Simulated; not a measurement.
IrRu under changes of volume

One of the cells (13.924 Å³/atom); the others are scaled copies at fixed shape and fractional positions:

```xyz
2
Lattice="2.7249 0.0000 0.0000 -1.3625 2.3598 0.0000 0.0000 0.0000 4.3307" Properties=species:S:1:pos:R:3 pbc="T T T"
Ir    0.0000    0.0000    2.1653
Ru    1.3625    0.7866    0.0000
```

The cell comes from a database or a generator and needn't be the stable form of this composition.

```yaml
Program: an electronic-structure code
Functional: PBEsol
Potentials_or_basis: built-in PAW
Cutoff: "420 eV (not typed: the program's choice for these potentials)"
k_mesh: 11 × 11 × 6
Occupations: fermi-dirac, width 0.05 eV
Spin: no spin polarisation
```

```tsv
volume (Å³/atom)	energy over the lowest point (meV/atom)	pressure (GPa)
13.089	32.51	18.4
13.367	8.75	9.2
13.645	0.00	1.1
13.924	4.53	-6.1
14.202	?	?
14.481	47.58	-18.1
14.759	83.53	-23.1
```

Problem. What does the run at 14.202 Å³/atom give?

Solution. Energy over the lowest point 20.84 meV/atom; pressure -12.4 GPa.

Worked out: A Birch-Murnaghan fit of order 3 (a polynomial in V^(-2/3)) to the other rows has its minimum at 13.68 Å³/atom with B0 = V·E''(V) = 369 GPa and B' = 5.0 at fixed shape and positions, which overstates the stiffness. It gives 20.80 meV/atom at 14.202 Å³/atom, against the run's 20.84, and -dE/dV = -12.5 GPa, against -12.4.

Energies are extrapolated to zero smearing.

Caveats: the PAW data sets come from PBE, with cores solved anew for the run's functional, which leaves a small shift of forces and pressure.

Cost: 7 timed runs behind this (PBEsol single point; inputs of 2 atoms) took 2 to 2.9 s of wall time each (median 2.7 s), on one thread of Intel Xeon at 2.3 GHz. Launch command: `dft run input.yaml --threads 1 --pin off --max-ram 3584MiB --backend cpu --events-out ev --progress --plain --runs-dir out`. The hosts were shared, and the program was a development build.
